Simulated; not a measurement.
# Molecular dynamics of La₂Tl₃P₄S₁₄, charge -1

input.yaml

```yaml
crystal:
  lattice:
    - [10.688992, -3.444886, 0.0]
    - [10.688992, 3.444886, 0.0]
    - [-3.04533, 0.0, 9.119754]
  atoms:
    - { symbol: La, position: [0.64772498, 0.64427541, 0.82563829] }
    - { symbol: La, position: [0.28478752, 0.42020308, 0.23070966] }
    - { symbol: Tl, position: [-0.00618559, 0.00326205, 0.09455865] }
    - { symbol: Tl, position: [0.70677908, 0.68185821, 0.37102989] }
    - { symbol: Tl, position: [0.36380351, 0.32062642, 0.7171167] }
    - { symbol: P, position: [0.43492804, 0.61355642, 0.48125516] }
    - { symbol: P, position: [0.47912396, 0.39550741, 0.54062701] }
    - { symbol: P, position: [0.86174237, 0.78042649, 0.92551497] }
    - { symbol: P, position: [0.2009392, 0.1479412, 0.07680853] }
    - { symbol: S, position: [0.621209, 0.34563834, 0.75652508] }
    - { symbol: S, position: [0.36728132, 0.63027247, 0.2685884] }
    - { symbol: S, position: [0.78815533, 0.69865866, 0.71821072] }
    - { symbol: S, position: [0.27573931, 0.21993587, 0.30988133] }
    - { symbol: S, position: [0.1725543, 0.60022916, 0.5156366] }
    - { symbol: S, position: [0.66341594, 0.11360362, 0.40764101] }
    - { symbol: S, position: [0.72171937, 0.48022327, 0.53909871] }
    - { symbol: S, position: [0.27658114, 0.8126016, 0.65856182] }
    - { symbol: S, position: [0.12373974, 0.66297389, 0.92773166] }
    - { symbol: S, position: [0.62039705, 0.13178126, 0.95632151] }
    - { symbol: S, position: [0.901956, 0.33481138, 0.07267116] }
    - { symbol: S, position: [0.38535148, 0.85689294, 0.07108057] }
    - { symbol: S, position: [0.23282981, 0.19674668, 0.90623115] }
    - { symbol: S, position: [0.81735778, 0.72401477, 0.07393831] }
total_charge: -1
basis:
  ecutwfc: 420.0
kpoints:
  mp_grid: { grid: [2, 2, 1] }
hamiltonian:
  xc: lda
scf:
  occupations: { method: fermi_dirac, width: 0.05 }
  lower_state_search: "off"
  max_iter: 64
md:
  timestep: 2
  n_steps: 200
  ensemble: nvt_langevin
  temperature: 1560.0
  initial_velocities: maxwell_boltzmann
  seed: 484856
  friction: 1.0
```

Run as:

```bash
$ dft run input.yaml --threads 2 --pin off --max-ram 5120MiB --backend cpu --events-out ev --progress --plain --runs-dir out
```

It goes on from the last frame of an earlier run, with new velocities.

Output, in part (step lines):

```
md step     0: t =     0.00 fs  T =  1492.2 K  F+E_penalty+E_count = -60677.03567415 eV  E_kin = 4.436203 eV  (11 SCF iters)
md step     1: t =     2.00 fs  T =  1799.2 K  F+E_penalty+E_count = -60677.01554103 eV  E_kin = 5.349008 eV  (8 SCF iters)
md step     2: t =     4.00 fs  T =  1472.8 K  F+E_penalty+E_count = -60676.99354868 eV  E_kin = 4.378463 eV  (8 SCF iters)
md step     3: t =     6.00 fs  T =  1321.9 K  F+E_penalty+E_count = -60676.97447373 eV  E_kin = 3.929890 eV  (8 SCF iters)
md step     4: t =     8.00 fs  T =  1759.5 K  F+E_penalty+E_count = -60676.91541075 eV  E_kin = 5.230995 eV  (9 SCF iters)
md step     5: t =    10.00 fs  T =  1225.4 K  F+E_penalty+E_count = -60676.93620894 eV  E_kin = 3.643224 eV  (8 SCF iters)
md step     6: t =    12.00 fs  T =  1757.7 K  F+E_penalty+E_count = -60677.03431081 eV  E_kin = 5.225678 eV  (8 SCF iters)
md step     7: t =    14.00 fs  T =  2026.2 K  F+E_penalty+E_count = -60676.99602850 eV  E_kin = 6.023723 eV  (8 SCF iters)
[... lines left out ...]
md step   200: t =   400.00 fs  T =  1475.9 K  F+E_penalty+E_count = -60676.77483827 eV  E_kin = 4.387797 eV  (8 SCF iters)
```

The steps, from the saved trajectory:

| time (fs) | T (K) | potential energy less start (eV) |
| --- | --- | --- |
| 0.0 | 1492 | 0.000 |
| 12.0 | 1758 | 0.001 |
| 24.0 | 1886 | 0.258 |
| 36.0 | 1540 | 0.384 |
| 48.0 | 1490 | 0.658 |
| 60.0 | 1719 | 0.736 |
| 72.0 | 2381 | 0.734 |
| 84.0 | 1593 | 0.941 |
| 96.0 | 1153 | 0.967 |
| 108.0 | 1337 | 0.984 |
| 120.0 | 1243 | 1.041 |
| 132.0 | 1346 | 1.011 |
| 144.0 | 1725 | 1.547 |
| 156.0 | 1525 | 1.588 |
| 168.0 | 1489 | 1.391 |
| 180.0 | 1552 | 0.750 |
| 192.0 | 1783 | 0.815 |
| 204.0 | 1868 | 1.133 |
| 216.0 | 1761 | 0.644 |
| 228.0 | 1452 | 0.737 |
| 240.0 | 1389 | 0.855 |
| 252.0 | 1435 | 0.623 |
| 264.0 | 2091 | 0.805 |
| 276.0 | 1293 | 0.872 |
| 288.0 | 1535 | 0.997 |
| 300.0 | 1539 | 1.227 |
| 312.0 | 1613 | 0.794 |
| 324.0 | 1663 | 0.870 |
| 336.0 | 1444 | 0.692 |
| 348.0 | 1344 | 0.760 |
| 360.0 | 1967 | 0.697 |
| 372.0 | 1805 | 0.786 |
| 384.0 | 1388 | 0.737 |
| 396.0 | 1708 | 0.540 |

The run went to its last step. A run of 0.4 ps of so small a system gives no equilibrium averages. The friction is so strong that the motion is overdamped, so the time scale means little. Limits of this set-up: coarse k mesh, charged cell in a uniform background, uncorrected.

Mean squared displacements from the first frame to the last, about the centre of mass: La 0.03 Å², Tl 0.01 Å², P 0.03 Å², S 0.05 Å².

Last frame:

```xyz
23
Lattice="10.6890 -3.4449 0.0000 10.6890 3.4449 0.0000 -3.0453 0.0000 9.1198" Properties=species:S:1:pos:R:3
La 11.111 -0.124 7.630
La 6.954 0.487 2.140
Tl -0.253 -0.095 0.934
Tl 13.673 -0.017 3.373
Tl 5.177 -0.152 6.549
P 9.653 0.546 4.416
P 7.691 -0.543 5.095
P 14.563 -0.250 8.334
P 3.441 -0.255 0.707
S 8.161 -1.178 6.993
S 9.793 1.079 2.411
S 13.913 -0.174 6.399
S 4.176 -0.360 2.804
S 6.534 1.330 4.641
S 7.069 -1.888 3.672
S 11.226 -0.924 4.742
S 9.837 1.844 5.880
S 5.633 1.822 8.538
S 5.053 -1.942 8.629
S 12.886 -2.053 0.358
S 12.933 1.480 0.539
S 1.819 -0.085 8.219
S 16.232 -0.574 0.707
```

Time of the run: 50 min on 2 threads of Arm Neoverse N1 (shared host), peak memory 1.5 GiB.
